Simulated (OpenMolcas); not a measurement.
**[H2]+ (SMILES [H][H+]): UBMK/STO-3G**

Aim: the vertical electron affinity of [H2]+ at UBMK/STO-3G, from 2 runs. 

The calculation is run with OpenMolcas 26.06.

**What is known from experiment.**

Rovibrational levels of free $\mathrm{H_2^+}$ near dissociation

Q: What was measured, and how?
A: Level positions of the gas-phase cation were measured by pulsed-field-ionization zero-kinetic-energy photoelectron spectroscopy of $\mathrm{H_2}$ in a supersonic beam [1, 2]. Three-photon excitation through intermediate states stretched the molecule stepwise and selected its para or ortho form [2].

Q: How are some of the levels near threshold spaced?
A: In the ground state $X^+\,{}^2\Sigma_g^+$, labelled $(v,N)$, para $(18,2)$ lies $4.349 \pm 0.027\ \mathrm{cm^{-1}}$ above $(17,6)$ [1]. Ortho $(18,1)$ and $(16,9)$ lie $14.56 \pm 0.04$ and $6.39 \pm 0.06\ \mathrm{cm^{-1}}$ below $(18,3)$ [1]. Uncertainties are one standard deviation [1].

Q: Were quasi-bound levels seen?
A: Yes. $(18,4)$ lies $20.41 \pm 0.04\ \mathrm{cm^{-1}}$ above $(17,6)$, and $(17,7)$ lies $17.11 \pm 0.06\ \mathrm{cm^{-1}}$ above $(18,3)$ [1].

Q: How strongly are the bound levels held?
A: Relative to $\mathrm{H^+ + H}(1s)$, the rotationless levels $v=15$, 16, 17 and 18 are bound by $848.74 \pm 0.03$, $431.880 \pm 0.027$, $155.59 \pm 0.03$ and $24.03 \pm 0.11\ \mathrm{cm^{-1}}$ [2]. Much deeper, $(2,1)$ is bound by $17072.15 \pm 0.05\ \mathrm{cm^{-1}}$ [2]. The excited state $A^+\,{}^2\Sigma_u^+$ is only just bound, by $3.42 \pm 0.03\ \mathrm{cm^{-1}}$ in $(0,0)$ and $2.49 \pm 0.04\ \mathrm{cm^{-1}}$ in $(0,1)$ [2].

Q: What should a calculation be compared with?
A: The intervals are the cleaner test, because the near-threshold binding energies rest on a calculated binding energy for the reference level. The rotationless spacings from $v=15$ to 18 are $416.86$, $276.29$ and $131.56\ \mathrm{cm^{-1}}$, from differences of the values in [2]. They call for computed rovibrational levels, not a well depth or harmonic frequency, and at this precision adiabatic and nonadiabatic corrections matter.

Sources

[1] "Observation and calculation of the quasi-bound rovibrational levels of the electronic ground state of H$_2^+$" (2017, arXiv:1701.03603)
[2] "Structure and dynamics of H$_2^+$ near the dissociation threshold: a combined experimental and computational investigation" (2016, arXiv:1606.05322)

This is context; the session makes no direct comparison.

### Step 1. The molecule

[H2]+: 2 atoms, total charge +1, spin state doublet. As SMILES, `[H][H+]`. The coordinates come from a GFN2-xTB relaxation.

### Step 2. A single-point energy at UBMK/STO-3G

job.input reads:

```
>>> EXPORT MOLCAS_PRINT=2

&GATEWAY
  BasLib
  $CurrDir
  Coord
  2
  angstrom
  H        0.000000       0.000000       0.000000
  H        0.000000       0.000000       1.026910
  Basis
  STO-3G
  Group
  NoSym

&SEWARD

&SCF
  UHF
  Charge
  1
  Spin
  2
  KSDFT
  2
  1.0 HYB_MGGA_X_BMK
  1.0 GGA_C_BMK
  PrOrbitals
  1 1
```

The basis set STO-3G is read from a file made from the Basis Set Exchange's data (not shown).

The run is started by

```bash
$ export MOLCAS_MEM=1860
$ pymolcas job.input > job.log
```

The log of the run, cut to the lines that bear on the results:

```text
--- Start Module: gateway ---
[...]
--- Stop Module: gateway /rc=_RC_ALL_IS_WELL_ ---
--- Start Module: seward ---
[...]
      Basis functions            2
--- Stop Module: seward /rc=_RC_ALL_IS_WELL_ ---
--- Start Module: scf ---
[...]
       Convergence after   7 Iterations
[...]
::    Total KS-DFT energy                              -0.5869425379
[...]
      Total spin, S                                     0.5000000000
[...]
      Total electronic charge=    1.000000
      Total            charge=    1.000000
[...]
      Dipole Moment (debye):
      Origin of the operator (angstrom)=    0.0000    0.0000    0.5135
                   X=  0.0000E+00               Y=  0.0000E+00               Z= -2.8219E-16           Total=  2.8219E-16
      Center of Charge (angstrom)
[...]
--- Stop Module: scf /rc=_RC_ALL_IS_WELL_ ---
[...]
```

Run time: 1.4 s. Hardware: 1 thread of Intel Xeon 6975P-C (Granite Rapids), shared host; peak memory 0.37 GiB.

### Step 3. Singlet neutral H2

job.inp reads:

```
* H2 Kohn-Sham DFT

&GATEWAY
 BasLib
 $CurrDir
 Coord
 2
 angstrom
 H        0.000000       0.000000       0.000000
 H        0.000000       0.000000       1.026910
 Basis
 STO-3G
 Group
 NoSym

&SEWARD

&SCF
 KSDFT
 2
 1.0 HYB_MGGA_X_BMK
 1.0 GGA_C_BMK
 PrOrbitals
 1 1
```

The basis set STO-3G is read from a file made from the Basis Set Exchange's data (not shown).

The run is started by

```bash
$ export MOLCAS_MEM=1860
$ pymolcas job.inp > job.log
```

The log of the run, cut to the lines that bear on the results:

```text
--- Start Module: gateway ---
[...]
--- Stop Module: gateway /rc=_RC_ALL_IS_WELL_ ---
--- Start Module: seward ---
[...]
      Basis functions            2
--- Stop Module: seward /rc=_RC_ALL_IS_WELL_ ---
--- Start Module: scf ---
[...]
       Convergence after   2 Iterations
[...]
::    Total KS-DFT energy                              -1.1037494682
[...]
      Total spin, S                                     0.0000000000
[...]
      Total electronic charge=    2.000000
      Total            charge=    0.000000
[...]
      Dipole Moment (debye):
      Origin of the operator (angstrom)=    0.0000    0.0000    0.5135
                   X=  0.0000E+00               Y=  0.0000E+00               Z=  0.0000E+00           Total=  0.0000E+00
      Quadrupole Moment (debye*angstrom):
[...]
--- Stop Module: scf /rc=_RC_ALL_IS_WELL_ ---
[...]
```

Run time: 1.1 s. Hardware: 1 thread of Intel Xeon 6975P-C (Granite Rapids), shared host; peak memory 0.37 GiB.

### Step 4. Summary of results

Level: UBMK/STO-3G.

```
                                           quantity        value
                        doublet [H2]+: total energy  -0.58694 Eh
  doublet [H2]+: HOMO energy (highest over α and β)    -26.46 eV
                                doublet [H2]+: ⟨S²⟩        0.750
                   singlet neutral H2: total energy  -1.10375 Eh
                  singlet neutral H2: dipole moment       0.00 D
                    singlet neutral H2: HOMO energy    -10.21 eV
                    singlet neutral H2: LUMO energy      7.77 eV
                  singlet neutral H2: HOMO–LUMO gap     17.98 eV
vertical electron affinity (to the singlet neutral)    14.063 eV
```

In words: This program's gradients are faulty for this kind of reference, so any forces in the log (doublet [H2]+) can't be trusted; the energy can. At fixed nuclei the extra electron is bound by 14.06 eV (1357 kJ/mol). In a minimal basis such a difference can be off by several eV, whatever the method.
